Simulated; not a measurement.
**PbSe: energies, forces and stress near the listed structure**

How do energy, forces, pressure and gap of PbSe change under further strains and shifts, swapped elements, other functionals? Each case is one self-consistent run.

Computed with an electronic-structure code (DFT r2SCAN, scalar-relativistic, plane waves, PAW, unless a step's input says otherwise).

1 further run of the same task is left out (set aside as unsound or not needed).

**1. The starting structure**

It takes space group Pm-3m (No. 221, cubic). Conventional cell: a = 3.784 Å, b = 3.784 Å, c = 3.784 Å, α = 90.00°, β = 90.00°, γ = 90.00°. Around Pb (site symmetry m-3m) lie 8 Se at 3.28 Å. Se (site symmetry m-3m) has 8 Pb at 3.28 Å as nearest neighbours.

Coordinates:

```cif
data_structure
_symmetry_space_group_name_H-M 'P 1'
_symmetry_Int_Tables_number 1
_cell_length_a 3.7843
_cell_length_b 3.7843
_cell_length_c 3.7843
_cell_angle_alpha 90.000
_cell_angle_beta 90.000
_cell_angle_gamma 90.000
_cell_volume 54.20
loop_
_atom_site_label
_atom_site_type_symbol
_atom_site_fract_x
_atom_site_fract_y
_atom_site_fract_z
_atom_site_occupancy
Pb1 Pb 0.00000 0.00000 0.00000 1
Se1 Se 0.50000 0.50000 0.50000 1
```

The structure comes from the Materials Project (structure only).

**2. A change within the space group**

Against the listed cell: strain xx, yy, zz, yz, xz, xy = -0.4, -0.4, -0.4, +0.0, +0.0, +0.0 %.

Contents of input.yaml:

```yaml
crystal:
  lattice:
    - [3.7707741272, 0.0, 0.0]
    - [0.0, 3.7707741272, 0.0]
    - [0.0, 0.0, 3.7707741272]
  atoms:
    - { symbol: Pb, position: [0.0, 0.0, 0.0] }
    - { symbol: Se, position: [0.5, 0.5, 0.5] }
basis:
  ecutwfc: 500
kpoints:
  mp_grid: { grid: [12, 12, 12] }
hamiltonian:
  xc: r2scan
scf:
  occupations: { method: gaussian, width: 0.1 }
output:
  forces: true
  stress: true
  eigenvalues: true
```

Launch:

```sh
> dft run input.yaml --threads 1 --pin off --max-ram 2560MiB --backend cpu --events-out ev --progress --plain --runs-dir out
```

The log of the run:

```text
Warning: RAYON_NUM_THREADS=1 ignored (pool sized by the plan → 1); use --threads N
Engine: dft, x86_64-unknown-linux-gnu
Pseudopotentials: kind: paw
Pseudopotential: Pb, paw, valence charge 14, recommended cutoff 500 eV (meta_gga), Pb.paw
Pseudopotential: Se, paw, valence charge 16, recommended cutoff 500 eV (meta_gga), Se.paw
Functional definition: r2SCAN
  parameter k0 = 0.174
  parameter k1 = 0.065
  parameter a1 = 4.9479
  exchange = r2scan_x(k0 = k0, k1 = k1, a1 = a1)
  correlation = r2scan_c
Crystal: 2 atoms, lattice volume = 53.616 Å³
Basis set: ecut = 500 eV, 1357 PW (Γ), exchange–correlation on 120×120×120 points (64 copies of the dense FFT grid, shifted against one another)
Bands: 19, of which v1, the nominal top of the filled ones, is band 15 counted from 1 (14 counted from 0)
Symmetry: 48 space group operations
Space group: Pm-3m (ITA 221), of the structure as read, at distance tolerance 3.8e-5 Å
k-points: 84 of 1728
Non-local potential: Pb, projectors of the file, l = 0: 2, l = 1: 2, l = 2: 2, l = 3: 2
Non-local potential: Se, projectors of the file, l = 0: 2, l = 1: 2, l = 2: 3, l = 3: 1
PAW form: soft (Blöchl's): semilocal exchange-correlation on the pseudo side does not see the compensation charge
PAW frozen core: Pb, regenerated for the run's functional (the file was generated under x = pbe(κ = 0.804, μ = 0.2195149727645171), c = pbe(β = 0.06672455060314922))
PAW frozen core: Se, regenerated for the run's functional (the file was generated under x = pbe(κ = 0.804, μ = 0.2195149727645171), c = pbe(β = 0.06672455060314922))
PAW one-centre angular grid: Pb, 590 points (default); XC on 160 Gauss nodes
PAW one-centre angular grid: Se, 590 points (default); XC on 160 Gauss nodes
Initial density: superposition of atomic densities (neutral atoms: chi_scale 0, normalization atom), corrected by the library's trained network
Initial wavefunctions: pseudopotential atomic-orbital guess
Functional: x = r2scan, c = r2scan; τ floored in thin density (d = 2e-4 eV/Å³)
SCF iter   1: F=—  HF=-17399.816355 eV  |F-HF|=—  |Δ(HF+E_count)|=         —  Δρ=8.13e-3  dr2=6.19e-2  dr2_τ=5.09e-3  ethr=1.77e-3  ⟨swp⟩=5.9  Hψ=7858  notcnv=0
preconditioner: auto → Resta (q_TF=auto, 2.477 Å⁻¹)  ε∞=3.0  [insulator: Δε(μ)=0.106 eV  Ē_g=16.227 eV  σ=0.100 eV  W_gap=0.52  n_scr=18 (ndim 8)  ℏωp=22.7 eV  f_vac=0.000  D(μ)=0.45/eV (n_scr^D=0)  ε∞_Penn≈3.0]
SCF iter   2: F=—  HF=-17399.809930 eV  |F-HF|=—  |Δ(HF+E_count)|=   6.43e-3  Δρ=2.87e-3  dr2=5.68e-3  dr2_τ=4.92e-4  ethr=2.06e-4  ⟨swp⟩=2.7  Hψ=3623  notcnv=0
preconditioner: auto → Kerker (q_TF=auto, 2.477 Å⁻¹)  [metal: Δε(μ)=0.042 eV  Ē_g=16.213 eV  σ=0.100 eV  W_gap=0.23  n_scr=18 (ndim 8)  ℏωp=22.7 eV  f_vac=0.000  D(μ)=0.56/eV (n_scr^D=0)]
SCF iter   3: F=—  HF=-17399.809655 eV  |F-HF|=—  |Δ(HF+E_count)|=   2.75e-4  Δρ=1.17e-3  dr2=9.95e-4  dr2_τ=2.00e-5  ethr=1.89e-5  ⟨swp⟩=2.3  Hψ=2863  notcnv=0
SCF iter   4: F=—  HF=-17399.809736 eV  |F-HF|=—  |Δ(HF+E_count)|=   8.10e-5  Δρ=5.15e-4  dr2=8.90e-5  dr2_τ=2.94e-6  ethr=3.32e-6  ⟨swp⟩=2.3  Hψ=2060  notcnv=0
SCF iter   5: F=—  HF=-17399.809806 eV  |F-HF|=—  |Δ(HF+E_count)|=   6.94e-5  Δρ=9.40e-5  dr2=4.16e-6  dr2_τ=6.88e-8  ethr=2.97e-7  ⟨swp⟩=2.1  Hψ=1975  notcnv=0
SCF iter   6: F=—  HF=-17399.809807 eV  |F-HF|=—  |Δ(HF+E_count)|=   1.73e-6  Δρ=2.29e-5  dr2=1.87e-7  dr2_τ=2.30e-8  ethr=1.39e-8  ⟨swp⟩=2.2  Hψ=2511  notcnv=0
SCF iter   7: F=-17399.809808 eV  HF=-17399.809808 eV  |F-HF|=3.83e-8  |Δ(HF+E_count)|=   2.87e-7  Δρ=1.33e-5  dr2=6.84e-8  dr2_τ=1.64e-9  ethr=3.33e-10  ⟨swp⟩=5.5  Hψ=7365  notcnv=0
SCF 1 converged in 7 iterations: F = -17399.809808 eV  dr2 = 6.84e-8
SCF converged after 7 iterations
Free energy (F): -17399.809808 eV
Harris-Foulkes:  -17399.809808 eV  (|F-HF|=3.83e-8)
Internal energy: -17399.806858 eV  (E = F + TS)
E sigma→0 (E₀):  -17399.808333 eV
Entropy (-TS):   -0.002950 eV (-1.475 meV/atom)
Fermi energy:    9.546677 eV
--- Per-component energies (eV) ---
  E_band       = -417.561295
  E_kinetic    = 405.016346
  E_local      = -3312.303891  (includes V_loc(G=0)·N_el)
  E_nonlocal   = -244.848312
  E_hartree    = 1550.937489
  E_xc         = -307.228654
  E_vxc        = -251.115816  (∫ρ·V_xc dr)
  E_paw        = -12355.909847  (= ΣΔE_a)
  E_vpaw       = -131.708934  (= ΣTr[D̂ρ^β])
  E_aug_tail   = -0.000182  (compensation charges beyond the density's cutoff)
  E_vtau       = 15.521569  (kinetic-family band-sum trace: ∫τ·v_τ [+ j·A + Jᵃ·Aᵃ] dr)
  E_ewald      = -3134.670540
  E_core_change = -0.799268  (= ΣΔE_core)
  E_smearing   = -0.002950  (= −TS)
  E_closure    = -0.000000  (closes the sum)
  Σ components = -17399.809808   (vs F -17399.809808, Δ=0.00e0)
--- Forces (eV/Å), atoms counted from 1 ---
  atom   1  Pb    -0.00000000     0.00000000     0.00000000
  atom   2  Se     0.00000000    -0.00000000     0.00000000
  max |Σ_I F_I| component: 1.62e-29 eV/Å
--- Stress (GPa, compression-positive) ---
       -0.191387      -0.000000       0.000000
        0.000000      -0.191387       0.000000
        0.000000       0.000000      -0.191387
  P = ⅓ Tr σ = -0.1914 GPa (-1.914 kbar)
--- Band table (eV; the first three rows and the last of 84) ---
  k-point 0: bands = ["-37.9389", "-37.9389", "-37.9389", "-37.9379", "-37.9379", "-8.1531", "-8.1531", "-7.9947", "-7.9947", "-7.9947", "-4.2048", "2.3974", "7.9477", "7.9477", "7.9477", "15.1931", "15.1931", "16.0256", "16.0256"]
  k-point 1: bands = ["-37.9389", "-37.9389", "-37.9389", "-37.9379", "-37.9378", "-8.1526", "-8.1452", "-7.9977", "-7.9977", "-7.9944", "-4.1506", "2.2783", "7.9214", "8.0104", "8.0104", "14.9881", "15.2487", "15.8400", "15.8400"]
  k-point 2: bands = ["-37.9389", "-37.9389", "-37.9389", "-37.9379", "-37.9377", "-8.1514", "-8.1236", "-8.0058", "-8.0058", "-7.9937", "-3.9929", "1.9396", "7.9111", "8.1920", "8.1920", "14.0464", "15.3358", "15.3358", "15.4139"]
  k-point 83: bands = ["-37.9392", "-37.9392", "-37.9392", "-37.9367", "-37.9367", "-8.0886", "-8.0886", "-8.0886", "-7.9584", "-7.9584", "-2.1393", "2.9360", "7.0894", "7.0894", "7.0894", "9.1102", "9.1102", "9.1102", "24.5048"]
```

Wall time 21 s (1 thread of an x86-64 CPU, shared host); peak memory 0.53 GiB.

**3. Another functional, on a distorted cell: PBEsol**

Against the listed cell: strain xx, yy, zz, yz, xz, xy = -0.8, -0.8, -0.8, +0.0, +0.0, +0.0 %.

Contents of input.yaml:

```yaml
crystal:
  lattice:
    - [3.7535176189, 0.0, 0.0]
    - [0.0, 3.7535176189, 0.0]
    - [0.0, 0.0, 3.7535176189]
  atoms:
    - { symbol: Pb, position: [0.0, 0.0, 0.0] }
    - { symbol: Se, position: [0.5, 0.5, 0.5] }
basis:
  ecutwfc: 420
kpoints:
  mp_grid: { grid: [12, 12, 12] }
hamiltonian:
  xc: pbesol
scf:
  occupations: { method: gaussian, width: 0.1 }
output:
  forces: true
  stress: true
  eigenvalues: true
```

Launch:

```sh
> dft run input.yaml --threads 1 --pin off --max-ram 2560MiB --backend cpu --events-out ev --progress --plain --runs-dir out
```

The log of the run:

```text
Warning: RAYON_NUM_THREADS=1 ignored (pool sized by the plan → 1); use --threads N
Engine: dft, x86_64-unknown-linux-gnu
Pseudopotentials: kind: paw
Pseudopotential: Pb, paw, valence charge 14, recommended cutoff 420 eV (normal), Pb.paw
Pseudopotential: Se, paw, valence charge 16, recommended cutoff 420 eV (normal), Se.paw
Functional definition: PBEsol
  exchange = pbesol_x
  correlation = pbesol_c
Crystal: 2 atoms, lattice volume = 52.883 Å³
Basis set: ecut = 420 eV, 1021 PW (Γ), exchange–correlation on 54×54×54 points (8 copies of the dense FFT grid, shifted against one another)
Bands: 19, of which v1, the nominal top of the filled ones, is band 15 counted from 1 (14 counted from 0)
Symmetry: 48 space group operations
Space group: Pm-3m (ITA 221), of the structure as read, at distance tolerance 3.8e-5 Å
k-points: 84 of 1728
Non-local potential: Pb, projectors of the file, l = 0: 2, l = 1: 2, l = 2: 2, l = 3: 2
Non-local potential: Se, projectors of the file, l = 0: 2, l = 1: 2, l = 2: 3, l = 3: 1
PAW form: soft (Blöchl's): semilocal exchange-correlation on the pseudo side does not see the compensation charge
PAW frozen core: Pb, regenerated for the run's functional, and the local potential with it (the file was generated under x = pbe(κ = 0.804, μ = 0.2195149727645171), c = pbe(β = 0.06672455060314922))
PAW frozen core: Se, regenerated for the run's functional, and the local potential with it (the file was generated under x = pbe(κ = 0.804, μ = 0.2195149727645171), c = pbe(β = 0.06672455060314922))
PAW one-centre angular grid: Pb, 590 points (default); XC on 64 Gauss nodes
PAW one-centre angular grid: Se, 590 points (default); XC on 64 Gauss nodes
Initial density: superposition of atomic densities (neutral atoms: chi_scale 0, normalization atom), corrected by the library's trained network
Initial wavefunctions: pseudopotential atomic-orbital guess
Functional: x = pbesol(κ = 0.804, μ = 0.12345679012345678), c = pbesol(β = 0.046)
SCF iter   1: F=—  HF=-17179.800469 eV  |F-HF|=—  |Δ(HF+E_count)|=         —  Δρ=3.72e-3  dr2=1.49e-2  ethr=1.77e-3  ⟨swp⟩=5.9  Hψ=7559  notcnv=0
preconditioner: auto → Kerker (q_TF=auto, 2.482 Å⁻¹)  [metal: Δε(μ)=0.028 eV  Ē_g=15.344 eV  σ=0.100 eV  W_gap=0.16  n_scr=18 (ndim 8)  ℏωp=22.8 eV  f_vac=0.000  D(μ)=1.24/eV (n_scr^D=6)]
SCF iter   2: F=—  HF=-17179.796378 eV  |F-HF|=—  |Δ(HF+E_count)|=   4.09e-3  Δρ=1.74e-3  dr2=2.92e-3  ethr=4.95e-5  ⟨swp⟩=1.0  Hψ=2271  notcnv=0
SCF iter   3: F=—  HF=-17179.795752 eV  |F-HF|=—  |Δ(HF+E_count)|=   6.26e-4  Δρ=5.28e-4  dr2=2.03e-4  ethr=9.72e-6  ⟨swp⟩=2.0  Hψ=2618  notcnv=0
SCF iter   4: F=—  HF=-17179.795730 eV  |F-HF|=—  |Δ(HF+E_count)|=   2.28e-5  Δρ=2.26e-4  dr2=1.77e-5  ethr=6.76e-7  ⟨swp⟩=2.4  Hψ=2412  notcnv=0
SCF iter   5: F=—  HF=-17179.795737 eV  |F-HF|=—  |Δ(HF+E_count)|=   7.37e-6  Δρ=3.70e-5  dr2=9.18e-7  ethr=5.89e-8  ⟨swp⟩=2.5  Hψ=2889  notcnv=0
SCF iter   6: F=—  HF=-17179.795737 eV  |F-HF|=—  |Δ(HF+E_count)|=   1.85e-7  Δρ=1.57e-5  dr2=1.45e-7  ethr=3.33e-10  ⟨swp⟩=6.8  Hψ=8077  notcnv=0
SCF iter   7: F=-17179.795737 eV  HF=-17179.795737 eV  |F-HF|=1.51e-8  |Δ(HF+E_count)|=   3.16e-8  Δρ=4.42e-6  dr2=1.26e-8  ethr=3.33e-10  ⟨swp⟩=4.5  Hψ=5931  notcnv=0
SCF 1 converged in 7 iterations: F = -17179.795737 eV  dr2 = 1.26e-8
SCF converged after 7 iterations
Free energy (F): -17179.795737 eV
Harris-Foulkes:  -17179.795737 eV  (|F-HF|=1.51e-8)
Internal energy: -17179.789672 eV  (E = F + TS)
E sigma→0 (E₀):  -17179.792704 eV
Entropy (-TS):   -0.006065 eV (-3.032 meV/atom)
Fermi energy:    9.719757 eV
--- Per-component energies (eV) ---
  E_band       = -396.313471
  E_kinetic    = 405.106661
  E_local      = -3288.729780  (includes V_loc(G=0)·N_el)
  E_nonlocal   = -240.654832
  E_hartree    = 1536.533519
  E_xc         = -322.533881
  E_vxc        = -230.909687  (∫ρ·V_xc dr)
  E_paw        = -12121.499339  (= ΣΔE_a)
  E_vpaw       = -114.186001  (= ΣTr[D̂ρ^β])
  E_aug_tail   = -0.000641  (compensation charges beyond the density's cutoff)
  E_ewald      = -3149.081946
  E_core_change = 1.070567  (= ΣΔE_core)
  E_smearing   = -0.006065  (= −TS)
  E_closure    = -0.000000  (closes the sum)
  Σ components = -17179.795737   (vs F -17179.795737, Δ=0.00e0)
--- Forces (eV/Å), atoms counted from 1 ---
  atom   1  Pb     0.00000000    -0.00000000     0.00000000
  atom   2  Se     0.00000000     0.00000000     0.00000000
  max |Σ_I F_I| component: 4.21e-30 eV/Å
--- Stress (GPa, compression-positive) ---
       -2.066768       0.000000       0.000000
        0.000000      -2.066768       0.000000
        0.000000       0.000000      -2.066768
  P = ⅓ Tr σ = -2.0668 GPa (-20.668 kbar)
--- Band table (eV; the first three rows and the last of 84) ---
  k-point 0: bands = ["-37.1623", "-37.1623", "-37.1623", "-37.1617", "-37.1617", "-7.1128", "-7.1128", "-6.9509", "-6.9509", "-6.9509", "-3.6407", "2.7218", "8.1829", "8.1829", "8.1829", "14.7665", "14.7665", "15.9541", "15.9541"]
  k-point 1: bands = ["-37.1623", "-37.1623", "-37.1623", "-37.1617", "-37.1617", "-7.1123", "-7.1043", "-6.9541", "-6.9541", "-6.9506", "-3.5873", "2.6087", "8.1404", "8.2453", "8.2453", "14.7210", "14.8203", "15.7734", "15.7734"]
  k-point 2: bands = ["-37.1623", "-37.1623", "-37.1622", "-37.1617", "-37.1616", "-7.1109", "-7.0811", "-6.9628", "-6.9628", "-6.9499", "-3.4316", "2.2849", "8.0941", "8.4262", "8.4262", "13.9156", "14.9800", "15.2804", "15.2804"]
  k-point 83: bands = ["-37.1626", "-37.1626", "-37.1626", "-37.1607", "-37.1607", "-7.0532", "-7.0532", "-7.0532", "-6.9018", "-6.9018", "-1.5934", "3.3844", "7.3114", "7.3114", "7.3114", "9.0267", "9.0267", "9.0267", "23.6787"]
```

It took 11 s on 1 thread of an x86-64 CPU, shared host; peak memory 0.39 GiB.

**4. Substitution of an element, cell strained: Pb → Sn, first probe**

The change: Sn takes all sites of Pb, and lengths are scaled by 0.984 as a first guess of the size; strain xx, yy, zz, yz, xz, xy = +0.5, +0.5, +0.5, +0.0, +0.0, +0.0 %.

Contents of input.yaml:

```yaml
crystal:
  lattice:
    - [3.7419260415, 0.0, 0.0]
    - [0.0, 3.7419260415, 0.0]
    - [0.0, 0.0, 3.7419260415]
  atoms:
    - { symbol: Sn, position: [0.0, 0.0, 0.0] }
    - { symbol: Se, position: [0.5, 0.5, 0.5] }
basis:
  ecutwfc: 500
kpoints:
  mp_grid: { grid: [6, 6, 6] }
hamiltonian:
  xc: r2scan
scf:
  occupations: { method: gaussian, width: 0.1 }
output:
  forces: true
  stress: true
  eigenvalues: true
```

Launch:

```sh
> dft run input.yaml --threads 1 --pin off --max-ram 2560MiB --backend cpu --events-out ev --progress --plain --runs-dir out
```

The log of the run:

```text
Warning: RAYON_NUM_THREADS=1 ignored (pool sized by the plan → 1); use --threads N
Engine: dft, x86_64-unknown-linux-gnu
Pseudopotentials: kind: paw
Pseudopotential: Sn, paw, valence charge 14, recommended cutoff 500 eV (meta_gga), Sn.paw
Pseudopotential: Se, paw, valence charge 16, recommended cutoff 500 eV (meta_gga), Se.paw
Functional definition: r2SCAN
  parameter k0 = 0.174
  parameter k1 = 0.065
  parameter a1 = 4.9479
  exchange = r2scan_x(k0 = k0, k1 = k1, a1 = a1)
  correlation = r2scan_c
Crystal: 2 atoms, lattice volume = 52.394 Å³
Basis set: ecut = 500 eV, 1357 PW (Γ), exchange–correlation on 120×120×120 points (64 copies of the dense FFT grid, shifted against one another)
Bands: 19, of which v1, the nominal top of the filled ones, is band 15 counted from 1 (14 counted from 0)
Symmetry: 48 space group operations
Space group: Pm-3m (ITA 221), of the structure as read, at distance tolerance 3.7e-5 Å
k-points: 20 of 216
Non-local potential: Sn, projectors of the file, l = 0: 2, l = 1: 2, l = 2: 2, l = 3: 2
Non-local potential: Se, projectors of the file, l = 0: 2, l = 1: 2, l = 2: 3, l = 3: 1
PAW form: soft (Blöchl's): semilocal exchange-correlation on the pseudo side does not see the compensation charge
PAW frozen core: Sn, regenerated for the run's functional (the file was generated under x = pbe(κ = 0.804, μ = 0.2195149727645171), c = pbe(β = 0.06672455060314922))
PAW frozen core: Se, regenerated for the run's functional (the file was generated under x = pbe(κ = 0.804, μ = 0.2195149727645171), c = pbe(β = 0.06672455060314922))
PAW one-centre angular grid: Sn, 590 points (default); XC on 249 of its mesh's 2787 points in the sphere
PAW one-centre angular grid: Se, 590 points (default); XC on 160 Gauss nodes
Initial density: superposition of atomic densities (neutral atoms: chi_scale 0, normalization atom), corrected by the library's trained network
Initial wavefunctions: pseudopotential atomic-orbital guess
Functional: x = r2scan, c = r2scan; τ floored in thin density (d = 2e-4 eV/Å³)
SCF iter   1: F=—  HF=-11516.953180 eV  |F-HF|=—  |Δ(HF+E_count)|=         —  Δρ=6.29e-3  dr2=4.04e-2  dr2_τ=2.62e-3  ethr=1.77e-3  ⟨swp⟩=6.0  Hψ=1834  notcnv=0
preconditioner: auto → Resta (q_TF=auto, 2.486 Å⁻¹)  ε∞=2.6  [insulator: Δε(μ)=0.263 eV  Ē_g=18.196 eV  σ=0.100 eV  W_gap=0.70  n_scr=18 (ndim 8)  ℏωp=22.9 eV  f_vac=0.000  D(μ)=0.67/eV (n_scr^D=0)  ε∞_Penn≈2.6]
SCF iter   2: F=—  HF=-11516.956036 eV  |F-HF|=—  |Δ(HF+E_count)|=   2.86e-3  Δρ=2.05e-3  dr2=1.77e-3  dr2_τ=3.62e-4  ethr=1.35e-4  ⟨swp⟩=2.2  Hψ=772  notcnv=0
SCF iter   3: F=—  HF=-11516.956581 eV  |F-HF|=—  |Δ(HF+E_count)|=   5.44e-4  Δρ=9.93e-4  dr2=5.15e-4  dr2_τ=9.33e-6  ethr=5.90e-6  ⟨swp⟩=3.0  Hψ=682  notcnv=0
SCF iter   4: F=—  HF=-11516.956782 eV  |F-HF|=—  |Δ(HF+E_count)|=   2.02e-4  Δρ=3.05e-4  dr2=3.71e-5  dr2_τ=8.65e-7  ethr=1.72e-6  ⟨swp⟩=2.0  Hψ=465  notcnv=0
SCF iter   5: F=—  HF=-11516.956812 eV  |F-HF|=—  |Δ(HF+E_count)|=   3.01e-5  Δρ=6.51e-5  dr2=1.79e-6  dr2_τ=2.77e-8  ethr=1.24e-7  ⟨swp⟩=2.5  Hψ=537  notcnv=0
SCF iter   6: F=—  HF=-11516.956813 eV  |F-HF|=—  |Δ(HF+E_count)|=   9.54e-7  Δρ=1.78e-5  dr2=1.30e-7  dr2_τ=3.06e-9  ethr=5.98e-9  ⟨swp⟩=2.4  Hψ=578  notcnv=0
SCF iter   7: F=-11516.956813 eV  HF=-11516.956813 eV  |F-HF|=2.94e-9  |Δ(HF+E_count)|=   1.71e-7  Δρ=4.42e-6  dr2=1.03e-8  dr2_τ=1.60e-10  ethr=3.33e-10  ⟨swp⟩=6.0  Hψ=1673  notcnv=0
SCF 1 converged in 7 iterations: F = -11516.956813 eV  dr2 = 1.03e-8
SCF converged after 7 iterations
Free energy (F): -11516.956813 eV
Harris-Foulkes:  -11516.956813 eV  (|F-HF|=2.94e-9)
Internal energy: -11516.952330 eV  (E = F + TS)
E sigma→0 (E₀):  -11516.954572 eV
Entropy (-TS):   -0.004484 eV (-2.242 meV/atom)
Fermi energy:    9.055710 eV
--- Per-component energies (eV) ---
  E_band       = -481.194253
  E_kinetic    = 301.632894
  E_local      = -3147.801264  (includes V_loc(G=0)·N_el)
  E_nonlocal   = -628.773772
  E_hartree    = 1671.013022
  E_xc         = -473.263465
  E_vxc        = -209.846079  (∫ρ·V_xc dr)
  E_paw        = -6079.893047  (= ΣΔE_a)
  E_vpaw       = -150.076731  (= ΣTr[D̂ρ^β])
  E_aug_tail   = -0.000210  (compensation charges beyond the density's cutoff)
  E_vtau       = 11.646585  (kinetic-family band-sum trace: ∫τ·v_τ [+ j·A + Jᵃ·Aᵃ] dr)
  E_ewald      = -3158.837037
  E_core_change = -1.029450  (= ΣΔE_core)
  E_smearing   = -0.004484  (= −TS)
  E_closure    = -0.000000  (closes the sum)
  Σ components = -11516.956813   (vs F -11516.956813, Δ=0.00e0)
--- Forces (eV/Å), atoms counted from 1 ---
  atom   1  Sn    -0.00000000    -0.00000000    -0.00000000
  atom   2  Se     0.00000000    -0.00000000    -0.00000000
  max |Σ_I F_I| component: 9.20e-30 eV/Å
--- Stress (GPa, compression-positive) ---
       -3.057327      -0.000000       0.000000
        0.000000      -3.057327       0.000000
        0.000000       0.000000      -3.057327
  P = ⅓ Tr σ = -3.0573 GPa (-30.573 kbar)
--- Band table (eV; the first three rows and the last of 20) ---
  k-point 0: bands = ["-38.7767", "-38.7767", "-38.7767", "-38.7763", "-38.7763", "-13.2854", "-13.2854", "-13.2190", "-13.2190", "-13.2190", "-4.7217", "3.2576", "7.2811", "7.2811", "7.2811", "14.1870", "14.1870", "15.1393", "15.1393"]
  k-point 1: bands = ["-38.7767", "-38.7767", "-38.7767", "-38.7763", "-38.7761", "-13.2849", "-13.2731", "-13.2230", "-13.2230", "-13.2186", "-4.5349", "2.6532", "7.3758", "7.5148", "7.5148", "13.4073", "14.4496", "14.4496", "14.4606"]
  k-point 2: bands = ["-38.7768", "-38.7768", "-38.7767", "-38.7763", "-38.7757", "-13.2838", "-13.2485", "-13.2311", "-13.2311", "-13.2179", "-4.0842", "1.4480", "8.0303", "8.1029", "8.1029", "11.2833", "13.0668", "13.0668", "15.2714"]
  k-point 19: bands = ["-38.7771", "-38.7771", "-38.7771", "-38.7751", "-38.7751", "-13.2524", "-13.2524", "-13.2524", "-13.2074", "-13.2074", "-2.8105", "4.3958", "6.2627", "6.2627", "6.2627", "8.3417", "8.3417", "8.3417", "23.5433"]
```

Wall time 7.9 s (1 thread of an x86-64 CPU, shared host).

The SCF converged, but the job hit its time limit in the analysis after it, so its record is incomplete and it isn't used below.

(Continued in part 2 of 2.)
